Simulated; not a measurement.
# GaAs: a frozen normal mode, part 2 of 2

The task, for GaAs: freeze in mode 8 at growing amplitude.

DFT PBEsol, scalar-relativistic, plane waves, PAW. Earlier steps stand in the parts before.

### 6 Point x = -0.060 Å

Contents of input.yaml:

```yaml
crystal:
  lattice:
    - [3.9890780701, 0.0, 0.0]
    - [-1.994539035, 3.4546429464, 0.0]
    - [0.0, 0.0, 13.1526720342]
  atoms:
    - { symbol: Ga, position: [0.318292264, 0.6666666667, 0.4999965873] }
    - { symbol: Ga, position: [0.318292264, 0.6666666667, 0.9999965873] }
    - { symbol: Ga, position: [0.681707736, 0.3333333333, 0.2499965873] }
    - { symbol: Ga, position: [0.681707736, 0.3333333333, 0.7499965873] }
    - { symbol: As, position: [0.3477153921, 0.6666666667, 0.1870034127] }
    - { symbol: As, position: [0.3477153921, 0.6666666667, 0.6870034127] }
    - { symbol: As, position: [0.6522846079, 0.3333333333, 0.4370034127] }
    - { symbol: As, position: [0.6522846079, 0.3333333333, 0.9370034127] }
basis:
  ecutwfc: 420
kpoints:
  mp_grid: { grid: [12, 12, 4] }
hamiltonian:
  xc: pbesol
scf:
  occupations: { method: gaussian, width: 0.05 }
output:
  forces: true
  stress: true
  eigenvalues: true
```

Launch:

```bash
$ dft run input.yaml --threads 2 --pin off --max-ram 5120MiB --backend cpu --events-out ev --progress --plain --runs-dir out
```

Log:

```text
Warning: RAYON_NUM_THREADS=2 ignored (pool sized by the plan → 2); use --threads N
Engine: dft, x86_64-unknown-linux-gnu
Pseudopotentials: kind: paw
Pseudopotential: Ga, paw, valence charge 13, recommended cutoff 420 eV (normal), Ga.paw
Pseudopotential: As, paw, valence charge 15, recommended cutoff 420 eV (normal), As.paw
Functional definition: PBEsol
  exchange = pbesol_x
  correlation = pbesol_c
Crystal: 8 atoms, lattice volume = 181.255 Å³
Basis set: ecut = 420 eV, 3547 PW (Γ), exchange–correlation on 54×54×180 points (8 copies of the dense FFT grid, shifted against one another)
Bands: 68, of which v1, the nominal top of the filled ones, is band 56 counted from 1 (55 counted from 0)
Symmetry: 4 space group operations
Space group: P21 (ITA 4), of the structure as read, at distance tolerance 5.7e-5 Å
k-points: 222 of 576 (time reversal used)
Non-local potential: Ga, projectors of the file, l = 0: 2, l = 1: 2, l = 2: 3, l = 3: 1
Non-local potential: As, projectors of the file, l = 0: 2, l = 1: 2, l = 2: 3, l = 3: 1
PAW form: soft (Blöchl's): semilocal exchange-correlation on the pseudo side does not see the compensation charge
PAW frozen core: Ga, regenerated for the run's functional, and the local potential with it (the file was generated under x = pbe(κ = 0.804, μ = 0.2195149727645171), c = pbe(β = 0.06672455060314922))
PAW frozen core: As, regenerated for the run's functional, and the local potential with it (the file was generated under x = pbe(κ = 0.804, μ = 0.2195149727645171), c = pbe(β = 0.06672455060314922))
PAW one-centre angular grid: Ga, 590 points (default); XC on 64 Gauss nodes
PAW one-centre angular grid: As, 590 points (default); XC on 64 Gauss nodes
Initial density: superposition of atomic densities (neutral atoms: chi_scale 0, normalization atom), corrected by the library's trained network
Initial wavefunctions: pseudopotential atomic-orbital guess
Functional: x = pbesol(κ = 0.804, μ = 0.12345679012345678), c = pbesol(β = 0.046)
SCF iter   1: F=—  HF=-34227.355440 eV  |F-HF|=—  |Δ(HF+E_count)|=         —  Δρ=3.03e-3  dr2=2.68e-2  ethr=1.77e-3  ⟨swp⟩=6.0  Hψ=52147  notcnv=0  defer=54
preconditioner: auto → Resta (q_TF=auto, 2.518 Å⁻¹)  ε∞=3.6  [insulator: Δε(μ)=0.382 eV  Ē_g=14.552 eV  σ=0.050 eV  W_gap=1.00  n_scr=52 (ndim 8)  ℏωp=23.4 eV  f_vac=0.082  D(μ)=0.00/eV (n_scr^D=0)  ε∞_Penn≈3.6]
SCF iter   2: F=—  HF=-34227.342945 eV  |F-HF|=—  |Δ(HF+E_count)|=   1.25e-2  Δρ=1.58e-3  dr2=6.38e-3  ethr=2.39e-5  ⟨swp⟩=2.7  Hψ=27827  notcnv=0  defer=601
SCF iter   3: F=—  HF=-34227.342098 eV  |F-HF|=—  |Δ(HF+E_count)|=   8.47e-4  Δρ=5.46e-4  dr2=7.39e-4  ethr=5.70e-6  ⟨swp⟩=2.0  Hψ=21675  notcnv=0  defer=176
automatic band count: iteration 3 solves 65 bands in place of 68: the levels show a gap, and the empty bands left out lie too high to hold charge; the band table lists the bands solved (type scf.n_extra_bands for more)
SCF iter   4: F=—  HF=-34227.342044 eV  |F-HF|=—  |Δ(HF+E_count)|=   5.41e-5  Δρ=2.44e-4  dr2=1.73e-4  ethr=6.60e-7  ⟨swp⟩=2.0  Hψ=21675  notcnv=0  defer=176
SCF iter   5: F=—  HF=-34227.342034 eV  |F-HF|=—  |Δ(HF+E_count)|=   9.11e-6  Δρ=1.13e-4  dr2=2.53e-5  ethr=1.54e-7  ⟨swp⟩=2.0  Hψ=21675  notcnv=0  defer=176
SCF iter   6: F=—  HF=-34227.342070 eV  |F-HF|=—  |Δ(HF+E_count)|=   3.58e-5  Δρ=1.84e-5  dr2=6.17e-7  ethr=2.25e-8  ⟨swp⟩=3.0  Hψ=21475  notcnv=0  defer=176
SCF iter   7: F=-34227.342072 eV  HF=-34227.342072 eV  |F-HF|=3.01e-8  |Δ(HF+E_count)|=   1.37e-6  Δρ=5.14e-6  dr2=5.44e-8  ethr=8.93e-11  ⟨swp⟩=8.0  Hψ=61913  notcnv=0
SCF 1 converged in 7 iterations: F = -34227.342072 eV  dr2 = 5.44e-8
SCF converged after 7 iterations
Free energy (F): -34227.342072 eV
Harris-Foulkes:  -34227.342072 eV  (|F-HF|=3.01e-8)
Internal energy: -34227.342072 eV  (E = F + TS)
E sigma→0 (E₀):  -34227.342072 eV
Fermi energy:    8.333919 eV
--- Per-component energies (eV) ---
  E_band       = -1268.857851
  E_kinetic    = 877.365662
  E_local      = -15717.661017  (includes V_loc(G=0)·N_el)
  E_nonlocal   = -968.965549
  E_hartree    = 7906.389217
  E_xc         = -588.770299
  E_vxc        = -549.479949  (∫ρ·V_xc dr)
  E_paw        = -14971.280547  (= ΣΔE_a)
  E_vpaw       = -722.880352  (= ΣTr[D̂ρ^β])
  E_aug_tail   = -0.000480  (compensation charges beyond the density's cutoff)
  E_ewald      = -10771.736684
  E_core_change = 7.317626  (= ΣΔE_core)
  E_smearing   = -0.000000  (= −TS)
  E_closure    = 0.000000  (closes the sum)
  Σ components = -34227.342072   (vs F -34227.342072, Δ=0.00e0)
--- Forces (eV/Å), atoms counted from 1 ---
  atom   1  Ga     0.04614078     0.00247980     0.01530044
  atom   2  Ga     0.04614078     0.00247980     0.01530044
  atom   3  Ga    -0.04614078    -0.00247980     0.01530044
  atom   4  Ga    -0.04614078    -0.00247980     0.01530044
  atom   5  As    -0.04779646     0.00039111    -0.01529782
  atom   6  As    -0.04779646     0.00039111    -0.01529782
  atom   7  As     0.04779646    -0.00039111    -0.01529782
  atom   8  As     0.04779646    -0.00039111    -0.01529782
  max |Σ_I F_I| component: 1.05e-5 eV/Å
--- Stress (GPa, compression-positive) ---
       -0.065529      -0.179338       0.000000
       -0.179338      -0.023703      -0.000000
        0.000000      -0.000000      -0.144357
  P = ⅓ Tr σ = -0.0779 GPa (-0.779 kbar)
--- Band table (eV; the first three rows and the last of 222) ---
  k-point 0: bands = ["-27.1561", "-27.1560", "-27.1560", "-27.1559", "-27.1528", "-27.1526", "-27.1526", "-27.1524", "-27.1519", "-27.1517", "-27.1517", "-27.1514", "-27.1444", "-27.1442", "-27.1442", "-27.1440", "-27.1427", "-27.1423", "-27.1423", "-27.1418", "-6.8542", "-6.8169", "-6.8169", "-6.7759", "-6.7719", "-6.7717", "-6.7672", "-6.7672", "-6.7651", "-6.7651", "-6.7603", "-6.7569", "-6.7042", "-6.7017", "-6.6963", "-6.6963", "-6.6960", "-6.6960", "-6.6926", "-6.6889", "-4.7286", "-4.0442", "-4.0442", "-2.9828", "1.3512", "3.8113", "3.8113", "6.8431", "6.8561", "7.3821", "7.3821", "7.3954", "7.3954", "7.9286", "8.0558", "8.1371", "8.5307", "8.7600", "9.4820", "9.4820", "11.4843", "11.6325", "11.9216", "12.3635", "12.3635"]
  k-point 1: bands = ["-27.1561", "-27.1560", "-27.1560", "-27.1559", "-27.1528", "-27.1527", "-27.1525", "-27.1524", "-27.1519", "-27.1517", "-27.1516", "-27.1514", "-27.1444", "-27.1443", "-27.1441", "-27.1440", "-27.1426", "-27.1424", "-27.1421", "-27.1419", "-6.8514", "-6.8315", "-6.8017", "-6.7791", "-6.7716", "-6.7713", "-6.7692", "-6.7678", "-6.7648", "-6.7622", "-6.7609", "-6.7576", "-6.7035", "-6.7013", "-6.6991", "-6.6982", "-6.6947", "-6.6932", "-6.6928", "-6.6894", "-4.6830", "-4.3314", "-3.7092", "-3.0927", "1.5505", "2.8733", "4.8519", "6.8769", "6.8909", "7.0778", "7.1676", "7.1696", "7.6171", "7.6480", "7.9969", "8.0697", "8.8065", "9.1810", "9.2631", "9.7764", "11.5531", "11.6852", "11.8699", "12.0241", "12.0696"]
  k-point 2: bands = ["-27.1561", "-27.1561", "-27.1559", "-27.1559", "-27.1527", "-27.1527", "-27.1524", "-27.1524", "-27.1518", "-27.1518", "-27.1515", "-27.1515", "-27.1443", "-27.1443", "-27.1440", "-27.1440", "-27.1425", "-27.1425", "-27.1420", "-27.1420", "-6.8436", "-6.8436", "-6.7883", "-6.7883", "-6.7707", "-6.7707", "-6.7699", "-6.7699", "-6.7626", "-6.7626", "-6.7595", "-6.7595", "-6.7017", "-6.7017", "-6.7000", "-6.7000", "-6.6935", "-6.6935", "-6.6909", "-6.6909", "-4.5485", "-4.5485", "-3.3678", "-3.3678", "2.0925", "2.0925", "5.9531", "5.9531", "6.9933", "6.9933", "7.0005", "7.0005", "7.8370", "7.8370", "7.8896", "7.8896", "8.9481", "8.9481", "9.8201", "9.8201", "11.7436", "11.7436", "11.8361", "11.8361", "12.0378"]
  k-point 221: bands = ["-27.1561", "-27.1561", "-27.1556", "-27.1556", "-27.1523", "-27.1523", "-27.1519", "-27.1519", "-27.1515", "-27.1515", "-27.1511", "-27.1511", "-27.1435", "-27.1435", "-27.1433", "-27.1433", "-27.1424", "-27.1424", "-27.1422", "-27.1422", "-6.8775", "-6.8775", "-6.8652", "-6.8652", "-6.7528", "-6.7528", "-6.7493", "-6.7493", "-6.7366", "-6.7366", "-6.7318", "-6.7318", "-6.7122", "-6.7122", "-6.7023", "-6.7023", "-6.6933", "-6.6933", "-6.6857", "-6.6857", "-2.8761", "-2.8761", "-2.3723", "-2.3723", "1.1944", "1.1944", "1.8154", "1.8154", "4.6336", "4.6336", "5.5272", "5.5272", "6.0954", "6.0954", "6.5671", "6.5671", "9.4035", "9.4035", "9.4521", "9.4521", "11.7410", "11.7410", "12.1133", "12.1133", "13.2830"]
```

It took 1.9 min on 2 threads of Intel Xeon at 2.70GHz, shared host; peak memory 1.9 GiB.

### 7 x = 0.030 Å

Contents of input.yaml:

```yaml
crystal:
  lattice:
    - [3.9890780701, 0.0, 0.0]
    - [-1.994539035, 3.4546429464, 0.0]
    - [0.0, 0.0, 13.1526720342]
  atoms:
    - { symbol: Ga, position: [0.340853868, 0.6666666667, 0.4999965873] }
    - { symbol: Ga, position: [0.340853868, 0.6666666667, 0.9999965873] }
    - { symbol: Ga, position: [0.659146132, 0.3333333333, 0.2499965873] }
    - { symbol: Ga, position: [0.659146132, 0.3333333333, 0.7499965873] }
    - { symbol: As, position: [0.3261423039, 0.6666666667, 0.1870034127] }
    - { symbol: As, position: [0.3261423039, 0.6666666667, 0.6870034127] }
    - { symbol: As, position: [0.6738576961, 0.3333333333, 0.4370034127] }
    - { symbol: As, position: [0.6738576961, 0.3333333333, 0.9370034127] }
basis:
  ecutwfc: 420
kpoints:
  mp_grid: { grid: [12, 12, 4] }
hamiltonian:
  xc: pbesol
scf:
  occupations: { method: gaussian, width: 0.05 }
output:
  forces: true
  stress: true
  eigenvalues: true
```

Launch:

```bash
$ dft run input.yaml --threads 2 --pin off --max-ram 5120MiB --backend cpu --events-out ev --progress --plain --runs-dir out
```

Log:

```text
Warning: RAYON_NUM_THREADS=2 ignored (pool sized by the plan → 2); use --threads N
[... 7 set-up lines as earlier in the session ...]
Crystal: 8 atoms, lattice volume = 181.255 Å³
Basis set: ecut = 420 eV, 3547 PW (Γ), exchange–correlation on 54×54×180 points (8 copies of the dense FFT grid, shifted against one another)
Bands: 68, of which v1, the nominal top of the filled ones, is band 56 counted from 1 (55 counted from 0)
[... 2 set-up lines as earlier in the session ...]
k-points: 222 of 576 (time reversal used)
[... 10 set-up lines as earlier in the session ...]
SCF iter   1: F=—  HF=-34227.363682 eV  |F-HF|=—  |Δ(HF+E_count)|=         —  Δρ=3.04e-3  dr2=2.69e-2  ethr=1.77e-3  ⟨swp⟩=6.0  Hψ=52089  notcnv=0  defer=47
preconditioner: auto → Resta (q_TF=auto, 2.518 Å⁻¹)  ε∞=3.6  [insulator: Δε(μ)=0.396 eV  Ē_g=14.555 eV  σ=0.050 eV  W_gap=1.00  n_scr=52 (ndim 8)  ℏωp=23.4 eV  f_vac=0.082  D(μ)=0.00/eV (n_scr^D=0)  ε∞_Penn≈3.6]
SCF iter   2: F=—  HF=-34227.351169 eV  |F-HF|=—  |Δ(HF+E_count)|=   1.25e-2  Δρ=1.58e-3  dr2=6.42e-3  ethr=2.40e-5  ⟨swp⟩=2.7  Hψ=27809  notcnv=0  defer=623
SCF iter   3: F=—  HF=-34227.350326 eV  |F-HF|=—  |Δ(HF+E_count)|=   8.43e-4  Δρ=5.47e-4  dr2=7.45e-4  ethr=5.73e-6  ⟨swp⟩=2.0  Hψ=21683  notcnv=0  defer=186
automatic band count: iteration 3 solves 65 bands in place of 68: the levels show a gap, and the empty bands left out lie too high to hold charge; the band table lists the bands solved (type scf.n_extra_bands for more)
SCF iter   4: F=—  HF=-34227.350275 eV  |F-HF|=—  |Δ(HF+E_count)|=   5.14e-5  Δρ=2.45e-4  dr2=1.74e-4  ethr=6.65e-7  ⟨swp⟩=2.0  Hψ=21683  notcnv=0  defer=186
SCF iter   5: F=—  HF=-34227.350266 eV  |F-HF|=—  |Δ(HF+E_count)|=   9.14e-6  Δρ=1.14e-4  dr2=2.54e-5  ethr=1.55e-7  ⟨swp⟩=2.0  Hψ=21683  notcnv=0  defer=186
SCF iter   6: F=—  HF=-34227.350295 eV  |F-HF|=—  |Δ(HF+E_count)|=   2.94e-5  Δρ=1.85e-5  dr2=6.22e-7  ethr=2.27e-8  ⟨swp⟩=3.0  Hψ=21643  notcnv=0  defer=186
SCF iter   7: F=-34227.350296 eV  HF=-34227.350296 eV  |F-HF|=3.04e-8  |Δ(HF+E_count)|=   1.39e-6  Δρ=5.21e-6  dr2=5.56e-8  ethr=8.93e-11  ⟨swp⟩=8.0  Hψ=61866  notcnv=0
SCF 1 converged in 7 iterations: F = -34227.350296 eV  dr2 = 5.56e-8
SCF converged after 7 iterations
Free energy (F): -34227.350296 eV
Harris-Foulkes:  -34227.350296 eV  (|F-HF|=3.04e-8)
Internal energy: -34227.350296 eV  (E = F + TS)
E sigma→0 (E₀):  -34227.350296 eV
Fermi energy:    8.328526 eV
--- Per-component energies (eV) ---
  E_band       = -1268.894186
  E_kinetic    = 877.419232
  E_local      = -15720.720765  (includes V_loc(G=0)·N_el)
  E_nonlocal   = -968.953468
  E_hartree    = 7907.894775
  E_xc         = -588.792465
  E_vxc        = -549.510725  (∫ρ·V_xc dr)
  E_paw        = -14971.295123  (= ΣΔE_a)
  E_vpaw       = -722.902656  (= ΣTr[D̂ρ^β])
  E_aug_tail   = -0.000480  (compensation charges beyond the density's cutoff)
  E_ewald      = -10770.219627
  E_core_change = 7.317626  (= ΣΔE_core)
  E_smearing   = -0.000000  (= −TS)
  E_closure    = -0.000000  (closes the sum)
  Σ components = -34227.350296   (vs F -34227.350296, Δ=0.00e0)
--- Forces (eV/Å), atoms counted from 1 ---
  atom   1  Ga    -0.02290585     0.00062233     0.00510342
  atom   2  Ga    -0.02290585     0.00062233     0.00510342
  atom   3  Ga     0.02290585    -0.00062233     0.00510342
  atom   4  Ga     0.02290585    -0.00062233     0.00510342
  atom   5  As     0.02359104     0.00009468    -0.00510074
  atom   6  As     0.02359104     0.00009468    -0.00510074
  atom   7  As    -0.02359104    -0.00009468    -0.00510074
  atom   8  As    -0.02359104    -0.00009468    -0.00510074
  max |Σ_I F_I| component: 1.07e-5 eV/Å
--- Stress (GPa, compression-positive) ---
       -0.048151       0.089414       0.000000
        0.089414      -0.037690      -0.000000
        0.000000      -0.000000      -0.068407
  P = ⅓ Tr σ = -0.0514 GPa (-0.514 kbar)
--- Band table (eV; the first three rows and the last of 222) ---
  k-point 0: bands = ["-27.1554", "-27.1552", "-27.1552", "-27.1551", "-27.1525", "-27.1522", "-27.1522", "-27.1521", "-27.1520", "-27.1518", "-27.1518", "-27.1516", "-27.1437", "-27.1434", "-27.1434", "-27.1432", "-27.1428", "-27.1425", "-27.1425", "-27.1421", "-6.8552", "-6.8173", "-6.8173", "-6.7753", "-6.7721", "-6.7720", "-6.7669", "-6.7669", "-6.7658", "-6.7658", "-6.7600", "-6.7583", "-6.7037", "-6.7024", "-6.6963", "-6.6963", "-6.6961", "-6.6961", "-6.6916", "-6.6897", "-4.7303", "-4.0452", "-4.0452", "-2.9822", "1.3460", "3.8077", "3.8077", "6.8446", "6.8510", "7.3855", "7.3855", "7.3920", "7.3920", "7.9226", "8.0841", "8.1248", "8.5323", "8.7498", "9.4837", "9.4837", "11.5171", "11.5915", "11.9247", "12.3681", "12.3681"]
  k-point 1: bands = ["-27.1553", "-27.1553", "-27.1552", "-27.1551", "-27.1524", "-27.1523", "-27.1522", "-27.1521", "-27.1520", "-27.1519", "-27.1518", "-27.1516", "-27.1437", "-27.1435", "-27.1433", "-27.1432", "-27.1428", "-27.1426", "-27.1423", "-27.1421", "-6.8524", "-6.8322", "-6.8019", "-6.7787", "-6.7717", "-6.7716", "-6.7691", "-6.7684", "-6.7645", "-6.7631", "-6.7606", "-6.7590", "-6.7031", "-6.7019", "-6.6989", "-6.6984", "-6.6943", "-6.6936", "-6.6919", "-6.6902", "-4.6847", "-4.3327", "-3.7098", "-3.0923", "1.5455", "2.8693", "4.8487", "6.8813", "6.8873", "7.0691", "7.1671", "7.1676", "7.6266", "7.6419", "8.0217", "8.0581", "8.7987", "9.1804", "9.2642", "9.7798", "11.5825", "11.6487", "11.8715", "12.0356", "12.0585"]
  k-point 2: bands = ["-27.1553", "-27.1553", "-27.1552", "-27.1552", "-27.1524", "-27.1524", "-27.1521", "-27.1521", "-27.1520", "-27.1520", "-27.1517", "-27.1517", "-27.1436", "-27.1436", "-27.1432", "-27.1432", "-27.1427", "-27.1427", "-27.1422", "-27.1422", "-6.8444", "-6.8444", "-6.7882", "-6.7882", "-6.7707", "-6.7707", "-6.7703", "-6.7703", "-6.7622", "-6.7622", "-6.7607", "-6.7607", "-6.7013", "-6.7013", "-6.7005", "-6.7005", "-6.6928", "-6.6928", "-6.6915", "-6.6915", "-4.5500", "-4.5500", "-3.3679", "-3.3679", "2.0880", "2.0880", "5.9506", "5.9506", "6.9928", "6.9928", "6.9964", "6.9964", "7.8542", "7.8542", "7.8804", "7.8804", "8.9444", "8.9444", "9.8238", "9.8238", "11.7647", "11.7647", "11.8111", "11.8111", "12.0376"]
  k-point 221: bands = ["-27.1546", "-27.1546", "-27.1543", "-27.1543", "-27.1526", "-27.1526", "-27.1525", "-27.1525", "-27.1515", "-27.1515", "-27.1510", "-27.1510", "-27.1437", "-27.1437", "-27.1435", "-27.1435", "-27.1420", "-27.1420", "-27.1415", "-27.1415", "-6.8821", "-6.8821", "-6.8599", "-6.8599", "-6.7534", "-6.7534", "-6.7508", "-6.7508", "-6.7348", "-6.7348", "-6.7346", "-6.7346", "-6.7115", "-6.7115", "-6.7032", "-6.7032", "-6.6923", "-6.6923", "-6.6859", "-6.6859", "-2.9131", "-2.9131", "-2.3222", "-2.3222", "1.1205", "1.1205", "1.8799", "1.8799", "4.5769", "4.5769", "5.5297", "5.5297", "6.1383", "6.1383", "6.5752", "6.5752", "9.3432", "9.3432", "9.4982", "9.4982", "11.6719", "11.6719", "12.2210", "12.2210", "13.2741"]
```

It took 1.8 min on 2 threads of Intel Xeon at 2.70GHz, shared host; peak memory 1.9 GiB.

### 8 Results of the scan

All points in order; energies are free energies above the reference cell:

```csv
x (Å),ΔE (meV/cell),force along the mode (eV/Å),pressure (GPa),gap on the mesh (eV)
-0.120,44.6,0.762,-0.2,0.38
-0.060,10.9,0.367,-0.1,0.39
0.000,0.0,0.000,0.0,0.43
0.030,2.7,-0.182,-0.1,0.41
0.090,24.8,-0.560,-0.1,0.38
```

### 9 Results

The summary covers parts 1 to 2.

```
                                          quantity    value
                   harmonic wavenumber of the mode  54 cm⁻¹
the same from the force at an amplitude of 0.030 Å  55 cm⁻¹
```

**Reading.** The force at the smallest amplitude gives 55 cm⁻¹ against 54 cm⁻¹ from the phonon run, so the curve is close to a parabola there. The undisturbed cell stays the lowest of the sampled points. The gap on the mesh stays between 0.38 and 0.43 eV.
